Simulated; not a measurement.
# InBi: electron–phonon coupling

Aim: for InBi, tighten the relaxation for response calculations and compute electron–phonon coupling and what follows from it.

The COD entry's cell or inner coordinates are ideal or old and differ from later refinements, so a difference from it is no clean test against experiment.

Method: DFT PBE, scalar-relativistic, plane waves, PAW.

1 further run of the same task is left out (set aside as unsound or not needed).

**Measured values to compare with.**

“A topological material in the III-V family: heteroepitaxial InBi on InAs”, 2018, arxiv:1806.03061 quotes, for a bulk crystal of InBi: lattice constant a 5.01 Å.

From “Extremely large magnetoresistance induced by hidden three-dimensional Dirac bands in nonmagnetic semimetal InBi”, 2018, arxiv:1811.09383, for a bulk crystal of InBi: lattice constant c 4.776 Å.

The results are compared with them further down.

## 1. The system as given

Symmetry: P4/nmm, No. 129, tetragonal system. Conventional cell: a = 4.969 Å, b = 4.969 Å, c = 5.053 Å, α = 90.00°, β = 90.00°, γ = 90.00°. Around In (site symmetry -4m2) lie 4 Bi at 3.17 Å and 4 In at 3.51 Å. Bi (site symmetry 4mm) has 4 In at 3.17 Å as nearest neighbours.

Structure file:

```cif
data_structure
_symmetry_space_group_name_H-M 'P4/nmm:1'
_symmetry_Int_Tables_number 129
_cell_length_a 4.9688
_cell_length_b 4.9688
_cell_length_c 5.0532
_cell_angle_alpha 90.000
_cell_angle_beta 90.000
_cell_angle_gamma 90.000
_cell_volume 124.76
loop_
_atom_site_label
_atom_site_type_symbol
_atom_site_symmetry_multiplicity
_atom_site_Wyckoff_symbol
_atom_site_fract_x
_atom_site_fract_y
_atom_site_fract_z
_atom_site_occupancy
In1 In 2 a 0.00000 0.00000 0.00000 1
Bi1 Bi 2 c 0.00000 0.50000 0.39120 1
```

This cell was relaxed beforehand with the same method: volume 31.19 Å³/atom, gap on the mesh none (metal).

## 2. A stricter relaxation, with the smearing for a metal

Response functions are second derivatives at a minimum, so forces and stress are first brought close to zero on the mesh and occupations that the response runs use.

Input file input.yaml:

```yaml
crystal:
  lattice:
    - [4.9688470777, 0.0, 0.0]
    - [0.0, 4.9688470777, 0.0]
    - [0.0, 0.0, 5.0532274751]
  atoms:
    - { symbol: In, position: [0.0, 0.0, 0.0] }
    - { symbol: In, position: [0.5, 0.5, 0.0] }
    - { symbol: Bi, position: [0.0, 0.5, 0.3912003085] }
    - { symbol: Bi, position: [0.5, 0.0, 0.6087996915] }
basis:
  ecutwfc: 420
kpoints:
  mp_grid: { grid: [8, 8, 10] }
hamiltonian:
  xc: pbe
scf:
  occupations: { method: fermi_dirac, width: 0.15 }
output:
  forces: true
  stress: true
  eigenvalues: true
relax:
  adjacent_minimum: "off"
  f_tol: 0.001
  max_steps: 60
  cell: { stress_tol: 0.01 }
```

On the command line:

```
$ dft run input.yaml --threads 8 --pin off --max-ram 22528MiB --backend cpu --events-out ev --progress --plain --runs-dir out
```

Standard output:

```text
Warning: RAYON_NUM_THREADS=8 ignored (pool sized by the plan → 8); use --threads N
band count auto-derived: 35 (N_el = 56.0; filled up to band 28; 34 by the electrons, moments and atoms)
Engine: dft, x86_64-unknown-linux-gnu
Pseudopotentials: kind: paw
Pseudopotential: In, paw, valence charge 13, recommended cutoff 420 eV (normal), In.paw
Pseudopotential: Bi, paw, valence charge 15, recommended cutoff 420 eV (normal), Bi.paw
Functional definition: PBE
  parameter kappa = 0.804
  parameter beta = 0.06672455060314922
  exchange = pbe_x(kappa = kappa, mu = beta*pi^2/3)
  correlation = pbe_c(beta = beta)
Crystal: 4 atoms, lattice volume = 124.761 Å³
Basis set: ecut = 420 eV, 2469 PW (Γ), exchange–correlation on 72×72×72 points (8 copies of the dense FFT grid, shifted against one another)
Bands: 35, of which v1, the nominal top of the filled ones, is band 28 counted from 1 (27 counted from 0)
Symmetry: 16 space group operations
Space group: P4/nmm (ITA 129), of the structure as read, at distance tolerance 5.0e-5 Å
k-points: 90 of 640
Non-local potential: In, projectors of the file, l = 0: 2, l = 1: 2, l = 2: 2, l = 3: 2
Non-local potential: Bi, projectors of the file, l = 0: 2, l = 1: 2, l = 2: 2, l = 3: 2
PAW form: soft (Blöchl's): semilocal exchange-correlation on the pseudo side does not see the compensation charge
PAW one-centre angular grid: In, 590 points (default); XC on 64 Gauss nodes
PAW one-centre angular grid: Bi, 590 points (default); XC on 64 Gauss nodes
Initial density: superposition of atomic densities (neutral atoms: chi_scale 0, normalization atom), corrected by the library's trained network
Initial wavefunctions: pseudopotential atomic-orbital guess
Functional: x = pbe(κ = 0.804, μ = 0.2195149727645171), c = pbe(β = 0.06672455060314922)
SCF iter   1: F=—  HF=-35988.862232 eV  |F-HF|=—  |Δ(HF+E_count)|=         —  Δρ=1.41e-3  dr2=5.15e-3  ethr=1.77e-3  ⟨swp⟩=6.7  Hψ=13868  notcnv=0
preconditioner: auto → Kerker (q_TF=auto, 2.387 Å⁻¹)  [metal: Δε(μ)=0.011 eV  Ē_g=17.665 eV  σ=0.150 eV  W_gap=0.02  n_scr=26 (ndim 8)  ℏωp=24.9 eV  f_vac=0.000  D(μ)=1.36/eV (n_scr^D=6)]
SCF iter   2: F=—  HF=-35988.860191 eV  |F-HF|=—  |Δ(HF+E_count)|=   2.04e-3  Δρ=8.21e-4  dr2=1.78e-3  ethr=9.20e-6  ⟨swp⟩=2.0  Hψ=6150  notcnv=0
SCF iter   3: F=—  HF=-35988.860120 eV  |F-HF|=—  |Δ(HF+E_count)|=   7.11e-5  Δρ=3.01e-4  dr2=1.95e-4  ethr=3.18e-6  ⟨swp⟩=2.1  Hψ=3725  notcnv=0
SCF iter   4: F=—  HF=-35988.860081 eV  |F-HF|=—  |Δ(HF+E_count)|=   3.89e-5  Δρ=1.18e-4  dr2=1.79e-5  ethr=3.48e-7  ⟨swp⟩=2.1  Hψ=4015  notcnv=0
SCF iter   5: F=—  HF=-35988.860049 eV  |F-HF|=—  |Δ(HF+E_count)|=   3.26e-5  Δρ=1.99e-5  dr2=5.14e-7  ethr=3.19e-8  ⟨swp⟩=2.0  Hψ=5680  notcnv=0
SCF iter   6: F=—  HF=-35988.860049 eV  |F-HF|=—  |Δ(HF+E_count)|=   5.16e-7  Δρ=9.92e-6  dr2=1.02e-7  ethr=1.79e-10  ⟨swp⟩=7.3  Hψ=15057  notcnv=0
SCF iter   7: F=-35988.860049 eV  HF=-35988.860049 eV  |F-HF|=5.60e-10  |Δ(HF+E_count)|=   8.37e-9  Δρ=1.93e-6  dr2=8.09e-9  ethr=1.79e-10  ⟨swp⟩=4.0  Hψ=9587  notcnv=0
SCF 1 converged in 7 iterations: F = -35988.860049 eV  dr2 = 8.09e-9
relax step   1: F+E_penalty+E_count = -35988.86004915 eV  Δ(F+E_penalty+E_count) = +0.000e0 eV  max|allowed force component| = 1.213e-2 eV/Å  Δτ_max = 0.0000 Å  P = +0.069 GPa  Ω = 124.761 Å³  (7 SCF iters, dr2 threshold 1.00e-7 eV, accepted)
Crystal: 4 atoms, lattice volume = 125.030 Å³
Basis set: ecut = 420 eV, 2485 PW (Γ), exchange–correlation on 72×72×72 points (8 copies of the dense FFT grid, shifted against one another)
Initial density: handed on by an earlier stage of this run
Initial wavefunctions: those handed on with the density
iter 1 solved again at ethr=1.16e-7 eV; its pass at ethr=3.10e-3 eV (dr2=6.50e-5 eV) is discarded
SCF iter   1: F=—  HF=-35988.860408 eV  |F-HF|=—  |Δ(HF+E_count)|=         —  Δρ=1.27e-4  dr2=3.65e-5  ethr=1.16e-7  ⟨swp⟩=3.0  Hψ=17501  notcnv=0
preconditioner: auto → Kerker (q_TF=auto, 2.386 Å⁻¹)  [metal: Δε(μ)=0.038 eV  Ē_g=17.650 eV  σ=0.150 eV  W_gap=0.06  n_scr=26 (ndim 8)  ℏωp=24.9 eV  f_vac=0.000  D(μ)=1.38/eV (n_scr^D=6)]
SCF iter   2: F=—  HF=-35988.860368 eV  |F-HF|=—  |Δ(HF+E_count)|=   4.00e-5  Δρ=7.60e-5  dr2=1.31e-5  ethr=6.52e-8  ⟨swp⟩=1.0  Hψ=3150  notcnv=0
SCF iter   3: F=—  HF=-35988.860366 eV  |F-HF|=—  |Δ(HF+E_count)|=   2.53e-6  Δρ=1.38e-5  dr2=4.03e-7  ethr=2.34e-8  ⟨swp⟩=2.4  Hψ=5295  notcnv=0
SCF iter   4: F=-35988.860366 eV  HF=-35988.860366 eV  |F-HF|=8.77e-9  |Δ(HF+E_count)|=   1.78e-8  Δρ=4.36e-6  dr2=2.60e-8  ethr=7.74e-11  ⟨swp⟩=7.0  Hψ=14374  notcnv=0
SCF 2 converged in 4 iterations: F = -35988.860366 eV  dr2 = 2.60e-8
relax step   2: F+E_penalty+E_count = -35988.86036579 eV  Δ(F+E_penalty+E_count) = -3.166e-4 eV  max|allowed force component| = 4.624e-3 eV/Å  Δτ_max = 0.0039 Å  P = -0.002 GPa  Ω = 125.030 Å³  energy of the carried Pulay correction = -5.840e-5 eV  (4 SCF iters, dr2 threshold 4.33e-8 eV, accepted)
Crystal: 4 atoms, lattice volume = 125.055 Å³
iter 1 solved again at ethr=9.61e-8 eV; its pass at ethr=3.10e-3 eV (dr2=5.38e-5 eV) is discarded
SCF iter   1: F=—  HF=-35988.860494 eV  |F-HF|=—  |Δ(HF+E_count)|=         —  Δρ=9.49e-5  dr2=1.86e-5  ethr=9.61e-8  ⟨swp⟩=3.0  Hψ=17621  notcnv=0
preconditioner: auto → Kerker (q_TF=auto, 2.386 Å⁻¹)  [metal: Δε(μ)=0.057 eV  Ē_g=17.651 eV  σ=0.150 eV  W_gap=0.09  n_scr=26 (ndim 8)  ℏωp=24.8 eV  f_vac=0.000  D(μ)=1.39/eV (n_scr^D=6)]
SCF iter   2: F=—  HF=-35988.860462 eV  |F-HF|=—  |Δ(HF+E_count)|=   3.21e-5  Δρ=6.06e-5  dr2=7.48e-6  ethr=3.33e-8  ⟨swp⟩=1.0  Hψ=3150  notcnv=0
SCF iter   3: F=—  HF=-35988.860480 eV  |F-HF|=—  |Δ(HF+E_count)|=   1.84e-5  Δρ=1.03e-5  dr2=1.91e-7  ethr=1.34e-8  ⟨swp⟩=2.5  Hψ=4790  notcnv=0
SCF iter   4: F=—  HF=-35988.860480 eV  |F-HF|=—  |Δ(HF+E_count)|=   3.03e-8  Δρ=3.52e-6  dr2=2.15e-8  ethr=3.41e-10  ⟨swp⟩=2.0  Hψ=3835  notcnv=0
SCF iter   5: F=-35988.860480 eV  HF=-35988.860480 eV  |F-HF|=6.11e-10  |Δ(HF+E_count)|=   8.94e-9  Δρ=1.13e-6  dr2=2.89e-9  ethr=2.17e-11  ⟨swp⟩=5.6  Hψ=12162  notcnv=0
SCF 3 converged in 5 iterations: F = -35988.860480 eV  dr2 = 2.89e-9
relax step   3: F+E_penalty+E_count = -35988.86048000 eV  Δ(F+E_penalty+E_count) = -1.142e-4 eV  max|allowed force component| = 4.760e-3 eV/Å  Δτ_max = 0.0021 Å  P = -0.003 GPa  Ω = 125.055 Å³  energy of the carried Pulay correction = -6.385e-5 eV  (5 SCF iters, dr2 threshold 1.22e-8 eV, accepted)
Crystal: 4 atoms, lattice volume = 125.034 Å³
iter 1 solved again at ethr=1.11e-8 eV; its pass at ethr=3.10e-3 eV (dr2=6.22e-6 eV) is discarded
SCF iter   1: F=—  HF=-35988.860528 eV  |F-HF|=—  |Δ(HF+E_count)|=         —  Δρ=4.96e-5  dr2=2.08e-6  ethr=1.11e-8  ⟨swp⟩=3.0  Hψ=17550  notcnv=0
preconditioner: auto → Kerker (q_TF=auto, 2.386 Å⁻¹)  [metal: Δε(μ)=0.057 eV  Ē_g=17.651 eV  σ=0.150 eV  W_gap=0.10  n_scr=26 (ndim 8)  ℏωp=24.9 eV  f_vac=0.000  D(μ)=1.39/eV (n_scr^D=6)]
SCF iter   2: F=—  HF=-35988.860510 eV  |F-HF|=—  |Δ(HF+E_count)|=   1.79e-5  Δρ=2.96e-5  dr2=8.16e-7  ethr=3.72e-9  ⟨swp⟩=1.0  Hψ=3150  notcnv=0
SCF iter   3: F=—  HF=-35988.860510 eV  |F-HF|=—  |Δ(HF+E_count)|=   2.24e-8  Δρ=6.12e-6  dr2=9.72e-8  ethr=1.46e-9  ⟨swp⟩=2.0  Hψ=5677  notcnv=0
SCF iter   4: F=—  HF=-35988.860510 eV  |F-HF|=—  |Δ(HF+E_count)|=  5.68e-10  Δρ=2.08e-6  dr2=1.32e-8  ethr=1.74e-10  ⟨swp⟩=2.3  Hψ=4128  notcnv=0
SCF iter   5: F=-35988.860510 eV  HF=-35988.860510 eV  |F-HF|=1.53e-10  |Δ(HF+E_count)|=  7.64e-10  Δρ=5.53e-7  dr2=4.23e-10  ethr=2.53e-12  ⟨swp⟩=3.1  Hψ=13007  notcnv=0
SCF 4 converged in 5 iterations: F = -35988.860510 eV  dr2 = 4.23e-10
relax step   4: F+E_penalty+E_count = -35988.86051043 eV  Δ(F+E_penalty+E_count) = -3.043e-5 eV  max|allowed force component| = 3.608e-3 eV/Å  Δτ_max = 0.0017 Å  P = -0.009 GPa  Ω = 125.034 Å³  energy of the carried Pulay correction = -5.928e-5 eV  (5 SCF iters, dr2 threshold 1.42e-9 eV, accepted)
Crystal: 4 atoms, lattice volume = 124.814 Å³
iter 1 solved again at ethr=4.26e-8 eV; its pass at ethr=3.10e-3 eV (dr2=2.39e-5 eV) is discarded
SCF iter   1: F=—  HF=-35988.860612 eV  |F-HF|=—  |Δ(HF+E_count)|=         —  Δρ=1.13e-4  dr2=1.28e-5  ethr=4.26e-8  ⟨swp⟩=3.0  Hψ=17525  notcnv=0
preconditioner: auto → Kerker (q_TF=auto, 2.387 Å⁻¹)  [metal: Δε(μ)=0.051 eV  Ē_g=17.653 eV  σ=0.150 eV  W_gap=0.08  n_scr=26 (ndim 8)  ℏωp=24.9 eV  f_vac=0.000  D(μ)=1.39/eV (n_scr^D=6)]
SCF iter   2: F=—  HF=-35988.860582 eV  |F-HF|=—  |Δ(HF+E_count)|=   3.03e-5  Δρ=6.38e-5  dr2=3.77e-6  ethr=2.28e-8  ⟨swp⟩=2.0  Hψ=5666  notcnv=0
SCF iter   3: F=—  HF=-35988.860571 eV  |F-HF|=—  |Δ(HF+E_count)|=   1.04e-5  Δρ=1.16e-5  dr2=2.17e-7  ethr=6.73e-9  ⟨swp⟩=2.0  Hψ=5539  notcnv=0
SCF iter   4: F=—  HF=-35988.860571 eV  |F-HF|=—  |Δ(HF+E_count)|=   1.75e-8  Δρ=3.45e-6  dr2=3.43e-8  ethr=3.88e-10  ⟨swp⟩=2.4  Hψ=4459  notcnv=0
SCF iter   5: F=—  HF=-35988.860571 eV  |F-HF|=—  |Δ(HF+E_count)|=  4.37e-10  Δρ=1.24e-6  dr2=2.95e-9  ethr=6.13e-11  ⟨swp⟩=3.0  Hψ=5216  notcnv=0
SCF iter   6: F=-35988.860571 eV  HF=-35988.860571 eV  |F-HF|=2.91e-11  |Δ(HF+E_count)|=  1.31e-10  Δρ=3.01e-7  dr2=1.70e-10  ethr=1.45e-12  ⟨swp⟩=5.0  Hψ=11059  notcnv=0
SCF 5 converged in 6 iterations: F = -35988.860571 eV  dr2 = 1.70e-10
relax step   5: F+E_penalty+E_count = -35988.86057115 eV  Δ(F+E_penalty+E_count) = -6.072e-5 eV  max|allowed force component| = 2.189e-3 eV/Å  Δτ_max = 0.0043 Å  P = +0.033 GPa  Ω = 124.814 Å³  energy of the carried Pulay correction = -1.142e-5 eV  (6 SCF iters, dr2 threshold 8.14e-10 eV, accepted)
Crystal: 4 atoms, lattice volume = 124.909 Å³
iter 1 solved again at ethr=1.30e-9 eV; its pass at ethr=3.10e-3 eV (dr2=7.26e-7 eV) is discarded
SCF iter   1: F=—  HF=-35988.860589 eV  |F-HF|=—  |Δ(HF+E_count)|=         —  Δρ=1.38e-5  dr2=2.62e-7  ethr=1.30e-9  ⟨swp⟩=3.4  Hψ=17654  notcnv=0
preconditioner: auto → Kerker (q_TF=auto, 2.387 Å⁻¹)  [metal: Δε(μ)=0.050 eV  Ē_g=17.651 eV  σ=0.150 eV  W_gap=0.08  n_scr=26 (ndim 8)  ℏωp=24.9 eV  f_vac=0.000  D(μ)=1.39/eV (n_scr^D=6)]
SCF iter   2: F=—  HF=-35988.860561 eV  |F-HF|=—  |Δ(HF+E_count)|=   2.87e-5  Δρ=8.97e-6  dr2=1.28e-7  ethr=4.68e-10  ⟨swp⟩=1.0  Hψ=3152  notcnv=0
SCF iter   3: F=—  HF=-35988.860561 eV  |F-HF|=—  |Δ(HF+E_count)|=   2.20e-9  Δρ=1.64e-6  dr2=8.42e-9  ethr=2.28e-10  ⟨swp⟩=2.0  Hψ=3497  notcnv=0
SCF iter   4: F=-35988.860561 eV  HF=-35988.860561 eV  |F-HF|=5.60e-10  |Δ(HF+E_count)|=  9.97e-10  Δρ=6.19e-7  dr2=1.23e-9  ethr=5.02e-12  ⟨swp⟩=5.9  Hψ=13064  notcnv=0
SCF 6 converged in 4 iterations: F = -35988.860561 eV  dr2 = 1.23e-9
relax step   6: F+E_penalty+E_count = -35988.86056080 eV  Δ(F+E_penalty+E_count) = +1.035e-5 eV  max|allowed force component| = 8.081e-6 eV/Å  Δτ_max = 0.0001 Å  P = +0.001 GPa  Ω = 124.909 Å³  energy of the carried Pulay correction = -3.210e-5 eV  (4 SCF iters, dr2 threshold 2.81e-9 eV, accepted)
Initial wavefunctions: pseudopotential atomic-orbital guess (no wavefunctions were taken with the density)
iter 1 solved again at ethr=7.34e-8 eV; its pass at ethr=3.10e-3 eV (dr2=4.11e-5 eV) is discarded
SCF iter   1: F=—  HF=-35988.860598 eV  |F-HF|=—  |Δ(HF+E_count)|=         —  Δρ=3.62e-5  dr2=4.91e-8  ethr=7.34e-8  ⟨swp⟩=3.1  Hψ=23386  notcnv=0
SCF iter   2: F=—  HF=-35988.860586 eV  |F-HF|=—  |Δ(HF+E_count)|=   1.16e-5  Δρ=1.84e-5  dr2=1.36e-8  ethr=8.77e-11  ⟨swp⟩=2.7  Hψ=5816  notcnv=0
SCF iter   3: F=—  HF=-35988.860591 eV  |F-HF|=—  |Δ(HF+E_count)|=   4.28e-6  Δρ=4.97e-7  dr2=2.02e-10  ethr=2.42e-11  ⟨swp⟩=2.6  Hψ=5054  notcnv=0
SCF iter   4: F=—  HF=-35988.860591 eV  |F-HF|=—  |Δ(HF+E_count)|=  3.20e-10  Δρ=2.45e-7  dr2=7.21e-11  ethr=1.00e-12  ⟨swp⟩=1.6  Hψ=4395  notcnv=0
SCF iter   5: F=—  HF=-35988.860591 eV  |F-HF|=—  |Δ(HF+E_count)|=  2.18e-10  Δρ=7.71e-8  dr2=1.19e-11  ethr=1.00e-12  ⟨swp⟩=1.0  Hψ=3150  notcnv=0
SCF iter   6: F=-35988.860591 eV  HF=-35988.860591 eV  |F-HF|=0.00e0  |Δ(HF+E_count)|=    0.00e0  Δρ=2.44e-8  dr2=3.98e-13  ethr=1.00e-12  ⟨swp⟩=5.1  Hψ=14992  notcnv=0
SCF 7 converged in 6 iterations: F = -35988.860591 eV  dr2 = 3.98e-13
relax step   7: F+E_penalty+E_count = -35988.86059063 eV  Δ(F+E_penalty+E_count) = -2.983e-5 eV  max|allowed force component| = 1.272e-5 eV/Å  Δτ_max = 0.0000 Å  P = +0.001 GPa  Ω = 124.909 Å³  stress off target by 1.63e-3 GPa  SCF on the basis re-selected at this cell (its energy is not comparable with the rows above)  (6 SCF iters)
basis re-selected at this cell: Δ(F+E_penalty+E_count) = -2.983e-5 eV, ΔP = -0.000 GPa vs the last step (what re-selecting the basis moved, of the pressure what is left beyond the Pulay correction that the steps carried, after the strain that the cell walked since its last selection, with what the two solves' SCF thresholds leave and, on support functions, any second-order correction that the steps lacked; it is no measure of the basis error at this ecutwfc). This SCF's stress stands 1.63e-3 GPa from its target on what of the cell is left free (relax.cell.stress_tol is 1.00e-2 GPa) and its largest allowed force component is 1.27e-5 eV/Å (relax.f_tol is 1.00e-3 eV/Å): within both
SCF converged after 6 iterations
Free energy (F): -35988.860591 eV
Harris-Foulkes:  -35988.860591 eV  (|F-HF|=0.00e0)
Internal energy: -35988.749866 eV  (E = F + TS)
E sigma→0 (E₀):  -35988.805228 eV
Entropy (-TS):   -0.110725 eV (-27.681 meV/atom)
Fermi energy:    9.657553 eV
--- Per-component energies (eV) ---
  E_band       = -277.220293
  E_kinetic    = 1086.031127
  E_local      = -5291.560883  (includes V_loc(G=0)·N_el)
  E_nonlocal   = 1851.281024
  E_hartree    = 1867.469490
  E_xc         = -733.409703
  E_vxc        = -486.964563  (∫ρ·V_xc dr)
  E_paw        = -29631.165767  (= ΣΔE_a)
  E_vpaw       = -1170.945198  (= ΣTr[D̂ρ^β])
  E_aug_tail   = -0.000808  (compensation charges beyond the density's cutoff)
  E_ewald      = -5137.394344
  E_smearing   = -0.110725  (= −TS)
  E_closure    = 0.000000  (closes the sum)
  Σ components = -35988.860591   (vs F -35988.860591, Δ=0.00e0)
--- Forces (eV/Å), atoms counted from 1 ---
  atom   1  In     0.00000000     0.00000000     0.00000000
  atom   2  In     0.00000000     0.00000000    -0.00000000
  atom   3  Bi     0.00000000     0.00000000    -0.00001272
  atom   4  Bi     0.00000000     0.00000000     0.00001272
  max |Σ_I F_I| component: 2.60e-18 eV/Å
--- Stress (GPa, compression-positive) ---
        0.000921       0.000000       0.000000
        0.000000       0.000921       0.000000
        0.000000       0.000000       0.001629
  P = ⅓ Tr σ = 0.0012 GPa (0.012 kbar)
--- Band table (eV; the first three rows and the last of 90) ---
  k-point 0: bands = ["-13.0243", "-13.0070", "-12.9715", "-12.9715", "-12.9693", "-12.9693", "-12.9661", "-12.9601", "-12.9523", "-12.9214", "-4.9305", "-4.9169", "-4.8361", "-4.8189", "-4.8189", "-4.7507", "-4.7507", "-4.7191", "-4.7174", "-4.6286", "-2.3018", "0.0685", "4.9124", "6.5326", "6.5326", "6.9981", "7.5995", "10.2929", "10.7572", "10.7572", "12.6060", "12.6060", "13.0216", "13.2638", "15.6432"]
  k-point 1: bands = ["-13.0242", "-13.0069", "-12.9715", "-12.9715", "-12.9693", "-12.9693", "-12.9658", "-12.9602", "-12.9520", "-12.9215", "-4.9305", "-4.9167", "-4.8351", "-4.8200", "-4.8200", "-4.7512", "-4.7512", "-4.7185", "-4.7174", "-4.6286", "-2.2622", "0.0291", "4.6742", "6.6003", "6.6003", "7.0281", "7.9717", "10.1057", "10.6102", "10.6102", "12.5470", "12.5470", "12.6623", "13.5207", "15.8219"]
  k-point 2: bands = ["-13.0240", "-13.0066", "-12.9714", "-12.9714", "-12.9695", "-12.9695", "-12.9651", "-12.9603", "-12.9513", "-12.9216", "-4.9306", "-4.9161", "-4.8325", "-4.8231", "-4.8231", "-4.7522", "-4.7522", "-4.7176", "-4.7166", "-4.6286", "-2.1488", "-0.0876", "4.2226", "6.8007", "6.8007", "7.1117", "8.7510", "9.7975", "10.1747", "10.1747", "11.9921", "12.5478", "12.5478", "14.0394", "15.7849"]
  k-point 89: bands = ["-12.9875", "-12.9875", "-12.9790", "-12.9790", "-12.9723", "-12.9723", "-12.9714", "-12.9714", "-12.9418", "-12.9418", "-4.8979", "-4.8979", "-4.8608", "-4.8608", "-4.7810", "-4.7810", "-4.7422", "-4.7422", "-4.6945", "-4.6945", "-0.6358", "-0.6358", "4.8226", "4.8226", "5.7140", "5.7140", "6.1732", "6.1732", "13.7089", "13.7089", "14.9523", "14.9523", "16.2233", "16.2233", "16.4946"]
--- Relaxed structure (6 steps of the walk, 6 accepted, 1 SCFs on fresh bases) ---
  F+E_penalty+E_count = -35988.86059063 eV   max|allowed force component| = 1.272e-5 eV/Å   (the final SCF, on the basis selected at the relaxed cell)
  cell:  # Å, volume = 124.9086 Å³
    - [4.988032741538223, 1.1969686164833992e-35, 0.0]
    - [1.1969686164833992e-35, 4.988032741538223, 0.0]
    - [0.0, 0.0, 5.0203478898268346]
  atoms:
    - { symbol: In, position: [-4.352940574927465e-37, -1.2692952063873802e-86, 3.0490294828441272e-34] }
    - { symbol: In, position: [0.5, 0.5, 6.0980589656882545e-34] }
    - { symbol: Bi, position: [3.974424003194639e-37, 0.5, 0.3912159999220241] }
    - { symbol: Bi, position: [0.5, 3.7851657173282193e-38, 0.6087840000779758] }
```

Wall time 1.8 min (8 threads of Intel Xeon at 2.50GHz (Skylake/Cascade Lake), shared host); peak memory 0.81 GiB.

The steps of the relaxation:

```
step  E - E(step 1) (eV/cell)  largest force component (eV/Å)  pressure (GPa)  volume (Å³)
   1                   0.0000                          0.0121            0.07       124.76
   2                  -0.0003                          0.0046            0.00       125.03
   3                  -0.0004                          0.0048            0.00       125.05
   4                  -0.0005                          0.0036           -0.01       125.03
   5                  -0.0005                          0.0022            0.03       124.81
   6                  -0.0005                          0.0000            0.00       124.91
   7                  -0.0005                          0.0000            0.00       124.91
```

Step 1 is the start. Step 7 repeats the geometry before it on a plane-wave basis chosen anew for that cell, so its energy need not be comparable with the rows above.

|  | before | after | change |
| --- | --- | --- | --- |
| a (Å) | 4.969 | 4.988 | +0.4 % |
| b (Å) | 4.969 | 4.988 | +0.4 % |
| c (Å) | 5.053 | 5.020 | -0.7 % |
| volume (Å³/atom) | 31.19 | 31.23 | +0.1 % |
| shortest distance (Å) | 3.175 | 3.175 | 0.0 % |
| space group (0.01 Å) | P4/nmm | P4/nmm | same |

The run keeps the 16 symmetry operations of the start, so it could not have lowered the symmetry.

[end of part 1 of 2]
